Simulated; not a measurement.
# C on Ru (Ruthenium) (001), part 4 of 4

This session takes Ru (Ruthenium) and sets out to find where and how strongly C adsorbs.

DFT PBE+D3(BJ), scalar-relativistic, plane waves, PAW. The steps go on from the part before.

## (5) Start: C, hollow over Ru

Contents of input.yaml:

```yaml
crystal:
  lattice:
    - [5.3951895544, 0.0, 0.0]
    - [-2.6975947772, 4.6723712124, 0.0]
    - [0.0, 0.0, 23.2658179922]
  atoms:
    - { symbol: Ru, position: [0.1666666667, 0.3333333333, 0.3653428391] }
    - { symbol: Ru, position: [0.1666666667, 0.8333333333, 0.3653428391] }
    - { symbol: Ru, position: [0.6666666667, 0.3333333333, 0.3653428391] }
    - { symbol: Ru, position: [0.6666666667, 0.8333333333, 0.3653428391] }
    - { symbol: Ru, position: [0.3333333333, 0.1666666667, 0.4543494253] }
    - { symbol: Ru, position: [0.3333333333, 0.6666666667, 0.4543494253] }
    - { symbol: Ru, position: [0.8333333333, 0.1666666667, 0.4543494253] }
    - { symbol: Ru, position: [0.8333333333, 0.6666666667, 0.4543494253] }
    - { symbol: Ru, position: [0.1666666667, 0.3333333333, 0.543356161] }
    - { symbol: Ru, position: [0.1666666667, 0.8333333333, 0.543356161] }
    - { symbol: Ru, position: [0.6666666667, 0.3333333333, 0.543356161] }
    - { symbol: Ru, position: [0.6666666667, 0.8333333333, 0.543356161] }
    - { symbol: C, position: [0.8333333333, 0.6666666667, 0.6121265777] }
basis:
  ecutwfc: 420
kpoints:
  mp_grid: { grid: [6, 6, 1] }
hamiltonian:
  xc: pbe
  dispersion: d3bj
scf:
  occupations: { method: gaussian, width: 0.1 }
output:
  forces: true
  eigenvalues: true
relax:
  adjacent_minimum: "off"
  f_tol: 0.03
  max_steps: 70
  constraints: [{ sites: [0, 1, 2, 3] }]
efield:
  axis: 3
  dipole_correction: true
```

On the command line:

```
> dft run input.yaml --threads 2 --pin off --max-ram 5120MiB --backend cpu --events-out ev --progress --plain --runs-dir out
```

What it wrote:

```text
Warning: RAYON_NUM_THREADS=2 ignored (pool sized by the plan → 2); use --threads N
Engine: dft, x86_64-unknown-linux-gnu
Pseudopotentials: kind: paw
Pseudopotential: Ru, paw, valence charge 16, recommended cutoff 420 eV (normal), Ru.paw
Pseudopotential: C, paw, valence charge 4, recommended cutoff 420 eV (normal), C.paw
Functional definition: PBE
  parameter kappa = 0.804
  parameter beta = 0.06672455060314922
  exchange = pbe_x(kappa = kappa, mu = beta*pi^2/3)
  correlation = pbe_c(beta = beta)
Crystal: 13 atoms, lattice volume = 586.492 Å³
Basis set: ecut = 420 eV, 11351 PW (Γ), exchange–correlation on 80×80×320 points (8 copies of the dense FFT grid, shifted against one another)
Bands: 118, of which v1, the nominal top of the filled ones, is band 98 counted from 1 (97 counted from 0)
Symmetry: 6 space group operations
Space group: P3m1 (ITA 156), of the structure as read, at distance tolerance 8.4e-5 Å
k-points: 7 of 36 (time reversal used)
Non-local potential: Ru, projectors of the file, l = 0: 3, l = 1: 2, l = 2: 2, l = 3: 1
Non-local potential: C, projectors of the file, l = 0: 2, l = 1: 2, l = 2: 1
PAW form: soft (Blöchl's): semilocal exchange-correlation on the pseudo side does not see the compensation charge
PAW one-centre angular grid: Ru, 590 points (default); XC on 64 Gauss nodes
PAW one-centre angular grid: C, 110 points (default); XC on 64 Gauss nodes
Initial density: superposition of atomic densities (neutral atoms: chi_scale 0, normalization atom), corrected by the library's trained network
Initial wavefunctions: pseudopotential atomic-orbital guess
Functional: x = pbe(κ = 0.804, μ = 0.2195149727645171), c = pbe(β = 0.06672455060314922)
SCF iter   1: F=—  HF=-70790.443235 eV  |F-HF|=—  |Δ(HF+E_count)|=         —  Δρ=8.77e-3  dr2=1.22e0  ethr=1.77e-3  p=-0.149 e·Å  D=-4.58e-2 V/Å  ΔV_dip=1.07 eV  dr2_dipole=6.74e-3  V_vac-E_F(+/−)=5.66/4.60 eV  ⟨swp⟩=8.9  Hψ=3794  notcnv=0
efield: sawtooth ramp at fractional position 0.9387 (placed from the atoms, in the widest stretch of the axis that holds none; the zero of the levels goes with the place), width 0.1000; the density the first Hamiltonian is built on has a dipole p = -0.149 e·Å; the dipole correction subtracts the counter field D = -4.58e-2 V/Å, which shifts the + side's vacuum level by +1.07 eV against the − side's; the planar-averaged density in the ramp window peaks in size at 1.7e-5 e/Å³
preconditioner: auto → LDOS  [insulator: Δε(μ)=0.124 eV  Ē_g=4.496 eV  σ=0.100 eV  W_gap=0.61  n_scr=94 (ndim 8)  ℏωp=15.3 eV  f_vac=0.644  D(μ)=6.75/eV (n_scr^D=28)  ε∞_Penn≈12.6  β→1.0]
SCF iter   2: F=—  HF=-70790.483929 eV  |F-HF|=—  |Δ(HF+E_count)|=   4.07e-2  Δρ=9.80e-3  dr2=1.69e0  ethr=6.22e-4  p=-0.131 e·Å  D=-4.06e-2 V/Å  ΔV_dip=0.94 eV  dr2_dipole=1.27e-2  V_vac-E_F(+/−)=6.00/5.05 eV  ⟨swp⟩=2.1  Hψ=1265  notcnv=0  defer=59
SCF iter   3: F=—  HF=-70790.382400 eV  |F-HF|=—  |Δ(HF+E_count)|=   1.02e-1  Δρ=1.42e-3  dr2=2.20e-2  ethr=6.22e-4  p=-0.130 e·Å  D=-4.02e-2 V/Å  ΔV_dip=0.94 eV  dr2_dipole=2.71e-4  V_vac-E_F(+/−)=5.94/5.00 eV  ⟨swp⟩=2.0  Hψ=1012  notcnv=0  defer=59
SCF iter   4: F=—  HF=-70790.385125 eV  |F-HF|=—  |Δ(HF+E_count)|=   2.73e-3  Δρ=4.56e-4  dr2=4.26e-3  ethr=1.12e-5  p=-0.130 e·Å  D=-4.01e-2 V/Å  ΔV_dip=0.93 eV  dr2_dipole=6.97e-4  V_vac-E_F(+/−)=5.97/5.04 eV  ⟨swp⟩=2.1  Hψ=1201  notcnv=0  defer=21
SCF iter   5: F=—  HF=-70790.385095 eV  |F-HF|=—  |Δ(HF+E_count)|=   2.93e-5  Δρ=1.43e-4  dr2=2.45e-4  ethr=2.17e-6  p=-0.128 e·Å  D=-3.95e-2 V/Å  ΔV_dip=0.92 eV  dr2_dipole=8.52e-6  V_vac-E_F(+/−)=5.98/5.06 eV  ⟨swp⟩=2.0  Hψ=924  notcnv=0  defer=21
SCF iter   6: F=—  HF=-70790.385157 eV  |F-HF|=—  |Δ(HF+E_count)|=   6.18e-5  Δρ=6.08e-5  dr2=4.07e-5  ethr=1.25e-7  p=-0.127 e·Å  D=-3.93e-2 V/Å  ΔV_dip=0.91 eV  dr2_dipole=5.17e-6  V_vac-E_F(+/−)=5.98/5.06 eV  ⟨swp⟩=2.6  Hψ=1338  notcnv=0  defer=21
SCF iter   7: F=-70790.385163 eV  HF=-70790.385166 eV  |F-HF|=3.47e-6  |Δ(HF+E_count)|=   9.32e-6  Δρ=2.55e-5  dr2=8.34e-6  ethr=1.15e-8  p=-0.127 e·Å  D=-3.92e-2 V/Å  ΔV_dip=0.91 eV  dr2_dipole=6.68e-8  V_vac-E_F(+/−)=5.98/5.07 eV  ⟨swp⟩=13.9  Hψ=3844  notcnv=0
SCF 1 converged in 7 iterations: F = -70790.385163 eV  dr2 = 8.34e-6
relax step   1: F+E_penalty+E_count = -70790.38516302 eV  Δ(F+E_penalty+E_count) = +0.000e0 eV  max|allowed force component| = 4.569e0 eV/Å  Δτ_max = 0.0000 Å  (7 SCF iters, dr2 threshold 2.25e-5 eV, accepted)
[... from here on, the SCF cycles and remarks between the steps are left out ...]
relax step   2: F+E_penalty+E_count = -70791.36321514 eV  Δ(F+E_penalty+E_count) = -9.781e-1 eV  max|allowed force component| = 2.929e0 eV/Å  Δτ_max = 0.1998 Å  (6 SCF iters, dr2 threshold 1.00e-4 eV, accepted)
relax step   3: F+E_penalty+E_count = -70791.73323149 eV  Δ(F+E_penalty+E_count) = -3.700e-1 eV  max|allowed force component| = 5.660e-1 eV/Å  Δτ_max = 0.1906 Å  (6 SCF iters, dr2 threshold 1.00e-4 eV, accepted)
relax step   4: F+E_penalty+E_count = -70791.77766645 eV  Δ(F+E_penalty+E_count) = -4.443e-2 eV  max|allowed force component| = 1.897e-1 eV/Å  Δτ_max = 0.0931 Å  (5 SCF iters, dr2 threshold 2.00e-5 eV, accepted)
relax step   5: F+E_penalty+E_count = -70791.78367391 eV  Δ(F+E_penalty+E_count) = -6.007e-3 eV  max|allowed force component| = 1.120e-1 eV/Å  Δτ_max = 0.0239 Å  (6 SCF iters, dr2 threshold 2.25e-6 eV, accepted)
relax step   6: F+E_penalty+E_count = -70791.78444213 eV  Δ(F+E_penalty+E_count) = -7.682e-4 eV  max|allowed force component| = 1.884e-2 eV/Å  Δτ_max = 0.0085 Å  (5 SCF iters, dr2 threshold 1.41e-6 eV, accepted)
relax step   7: F+E_penalty+E_count = -70791.78444213 eV  Δ(F+E_penalty+E_count) = +2.707e-9 eV  max|allowed force component| = 1.895e-2 eV/Å  Δτ_max = 0.0000 Å  (2 SCF iters, accepted)
SCF converged after 2 iterations
Free energy (F): -70791.784442 eV
Harris-Foulkes:  -70791.784442 eV  (|F-HF|=1.59e-8)
Internal energy: -70791.729226 eV  (E = F + TS)
E sigma→0 (E₀):  -70791.756834 eV
Entropy (-TS):   -0.055217 eV (-4.247 meV/atom)
Fermi energy:    3.025899 eV
Dipole field:    D = -0.018919 V/Å  (p = -0.061318 e·Å, saw-weighted, corrected)
Work function:   Φ+ = 5.4233 eV   Φ− = 4.9831 eV
Levels:          The Fermi level and band energies are counted from a zero that moves with the ramp; work functions are not
--- Per-component energies (eV) ---
  E_band       = -4582.763600
  E_kinetic    = 6252.375526
  E_local      = -302432.047154  (includes V_loc(G=0)·N_el)
  E_nonlocal   = 4151.004390
  E_hartree    = 146518.518642
  E_xc         = -2326.443267
  E_vxc        = -2918.738056  (∫ρ·V_xc dr)
  E_paw        = -41629.761105  (= ΣΔE_a)
  E_vpaw       = -2669.735458  (= ΣTr[D̂ρ^β])
  E_aug_tail   = -0.002214  (compensation charges beyond the density's cutoff)
  E_efield     = 0.000580  (sawtooth field / dipole correction)
  E_vefield    = -2.648596  (∫n·V_field dr)
  E_ewald      = 118679.826167
  E_disp       = -5.200790  (pairwise vdW)
  E_smearing   = -0.055217  (= −TS)
  E_closure    = 0.000000  (closes the sum)
  Σ components = -70791.784442   (vs F -70791.784442, Δ=0.00e0)
--- Forces (eV/Å), atoms counted from 1 ---
  atom   1  Ru     0.00000000     0.00000000    -0.34972964
  atom   2  Ru    -0.10246977    -0.05916095     0.12157463
  atom   3  Ru     0.00000000     0.11832190     0.12157463
  atom   4  Ru     0.10246977    -0.05916095     0.12157463
  atom   5  Ru    -0.00095164     0.00054943     0.00358513
  atom   6  Ru     0.00000000    -0.00109885     0.00358513
  atom   7  Ru     0.00095164     0.00054943     0.00358513
  atom   8  Ru     0.00000000    -0.00000000    -0.01895211
  atom   9  Ru     0.00000000    -0.00000000    -0.00264294
  atom  10  Ru     0.00998675     0.00576585    -0.00537692
  atom  11  Ru    -0.00000000    -0.01153171    -0.00537692
  atom  12  Ru    -0.00998675     0.00576585    -0.00537692
  atom  13  C      0.00000000     0.00000000     0.01176863
  max |Σ_I F_I| component: 2.08e-4 eV/Å
--- Band table (eV; the first three rows and the last of 7) ---
  k-point 0: bands = ["-70.3904", "-70.2783", "-70.2206", "-70.2206", "-70.0176", "-69.9204", "-69.9204", "-69.7951", "-69.7217", "-69.7055", "-69.7055", "-69.6244", "-40.7709", "-40.7709", "-40.7703", "-40.7091", "-40.6335", "-40.5240", "-40.5240", "-40.3813", "-40.1924", "-40.1924", "-40.1411", "-40.1411", "-40.1069", "-40.0076", "-39.9808", "-39.9808", "-39.9306", "-39.9124", "-39.9124", "-39.8934", "-39.8934", "-39.7480", "-39.7174", "-39.7174", "-39.6825", "-39.6799", "-39.6799", "-39.6222", "-39.5602", "-39.5143", "-39.5143", "-39.5125", "-39.4710", "-39.4710", "-39.3319", "-39.3319", "-8.1660", "-4.2375", "-3.2044", "-3.1769", "-3.1769", "-3.0863", "-3.0487", "-3.0487", "-2.8730", "-2.8092", "-2.8092", "-2.7605", "-2.2910", "-1.9284", "-1.8651", "-1.8651", "-1.0572", "-1.0572", "-0.8455", "-0.8455", "-0.8135", "-0.0465", "0.0846", "0.0846", "0.1299", "0.1299", "0.3577", "0.3880", "0.3880", "0.4185", "0.8288", "0.8288", "0.9923", "1.3129", "1.3129", "1.5743", "1.5911", "1.5911", "2.1894", "2.1894", "2.3171", "2.4259", "2.7004", "2.7004", "3.1470", "3.3178", "3.3178", "3.4101", "3.4101", "3.5620", "3.8723", "3.8723", "4.1266", "4.1266", "4.1738", "4.3465", "4.3465", "4.3569", "4.6345", "4.7050", "4.7105", "4.7105", "4.9798", "5.0015", "5.0015", "5.3718", "5.3718", "5.4919", "6.0370", "6.0370"]
[... 3 lines left out ...]
--- Relaxed structure (7 steps of the walk, 7 accepted, 0 SCFs on fresh bases) ---
  F+E_penalty+E_count = -70791.78444213 eV   max|allowed force component| = 1.895e-2 eV/Å
  atoms:
    - { symbol: Ru, position: [0.16666666666666655, 0.3333333333333333, 0.3653428390999999] }
    - { symbol: Ru, position: [0.16666666666666657, 0.8333333333333331, 0.3653428390999999] }
    - { symbol: Ru, position: [0.6666666666666665, 0.33333333333333326, 0.3653428390999999] }
    - { symbol: Ru, position: [0.6666666666666664, 0.8333333333333331, 0.3653428390999999] }
    - { symbol: Ru, position: [0.3353144323909987, 0.1646855676090011, 0.45536291385793704] }
    - { symbol: Ru, position: [0.3353144323909986, 0.6706288647819973, 0.45536291385793704] }
    - { symbol: Ru, position: [0.8293711352180021, 0.1646855676090011, 0.45536291385793704] }
    - { symbol: Ru, position: [0.8333333333333333, 0.6666666666666665, 0.4531254755532245] }
    - { symbol: Ru, position: [0.16666666666666655, 0.3333333333333333, 0.5429687803451447] }
    - { symbol: Ru, position: [0.18069341401634478, 0.8403467070081723, 0.5464202570020887] }
    - { symbol: Ru, position: [0.6596532929918273, 0.319306585983655, 0.5464202570020887] }
    - { symbol: Ru, position: [0.6596532929918273, 0.8403467070081723, 0.5464202570020887] }
    - { symbol: C, position: [0.8333333333333333, 0.6666666666666665, 0.5917333485519363] }
```

It took 3.9 min on 2 threads of AMD EPYC (Zen 3), shared host; peak memory 1.2 GiB.

Step by step:

```csv
step,energy from step 1 (eV/cell),largest force component (eV/Å)
1,0.0000,4.5694
2,-0.9781,2.9293
3,-1.3481,0.5660
4,-1.3925,0.1897
5,-1.3985,0.1120
6,-1.3993,0.0188
7,-1.3993,0.0190
```

Step 1 is the start.

From the log: work function 5.42 eV (top face), 4.98 eV (bottom face); dipole along +c -0.061 e·Å per cell.

Plane-averaged electrostatic potential energy of an electron across the slab, counted from the Fermi level:

(z (Å), V (eV)): (2.62, 4.98), (2.91, 4.98), (3.20, 4.98), (3.78, 4.98), (4.07, 4.98), (4.36, 4.98), (4.65, 4.98), (4.94, 4.98), (5.23, 4.97), (5.82, 4.91), (6.11, 4.83), (6.40, 4.67), (6.69, 4.32), (6.98, 3.61), (7.56, -1.10), (7.85, -9.40), (8.14, -21.19), (8.43, -28.29), (8.72, -25.53), (9.02, -15.08), (9.60, -2.77), (9.89, -8.61), (10.18, -20.12), (10.47, -28.30), (10.76, -27.12), (11.34, -6.45), (11.63, -2.41), (11.92, -6.06), (12.21, -16.77), (12.51, -26.62), (13.09, -20.50), (13.38, -9.96), (13.67, -3.66), (13.96, -0.40), (14.25, 2.51), (14.54, 4.24), (15.12, 5.21), (15.41, 5.33), (15.70, 5.39), (16.00, 5.41), (16.29, 5.42), (16.87, 5.42), (17.16, 5.42), (17.45, 5.42), (17.74, 5.42), (18.03, 5.42), (18.32, 5.42), (18.90, 5.42), (19.19, 5.42), (19.49, 5.42)

## (6) Adsorption of C: the sites compared

E_ads = E(slab + C) − E(slab) − E(free C), negative where bound. The free C was computed alone in a box, spin-polarised where it has unpaired electrons: -243.081 eV. Places are fractions of a and b; there is one adsorbate per 25.2 Å². Heights count from the highest slab atom, and bonded means within 1.25 times the sum of covalent radii.

| start | ends at | E_ads (eV) | height (Å) | shortest contact (Å) | Δφ, top (eV) | Δ dipole (e·Å) |
| --- | --- | --- | --- | --- | --- | --- |
| top (Ru) at (0.67, 0.83) | (0.67, 0.83), 1 bonded | -5.36 | 1.69 | C–Ru 1.69 | +0.90 | -0.129 |
| hollow (nearest Ru) at (0.00, 0.00) | (0.00, 0.00), 3 bonded | -6.84 | 1.14 | C–Ru 1.95 | +0.58 | -0.066 |
| bridge (Ru-Ru) at (0.92, 0.83) | (0.83, 0.67), 3 bonded | -7.36 | 1.05 | C–Ru 1.94 | +0.47 | -0.062 |
| hollow over Ru at (0.83, 0.67) | (0.83, 0.67), 3 bonded | -7.36 | 1.05 | C–Ru 1.94 | +0.47 | -0.061 |

## (7) Outcome

The summary covers parts 1 to 4.

| quantity | value |
| --- | --- |
| C: lowest end | E_ads -7.36 eV, from the bridge (Ru-Ru) start, 3 bonded, 1.05 Å high |

**Reading.** C binds with 7.36 eV at best, a strong chemical bond when counted from the free atom, not from the element's molecule or solid; the ends span 2.00 eV. On the way to the lowest end the anchoring atom slid 0.8 Å from where it was put. It raises the work function by 0.47 eV, as a dipole layer with its negative end outwards does. The slab runs have no spin polarisation, while the free adsorbate has its spin; a moment that survived on the surface would lower E_ads. A start on a symmetric site keeps its symmetry, so an end may be a saddle point and not a minimum.
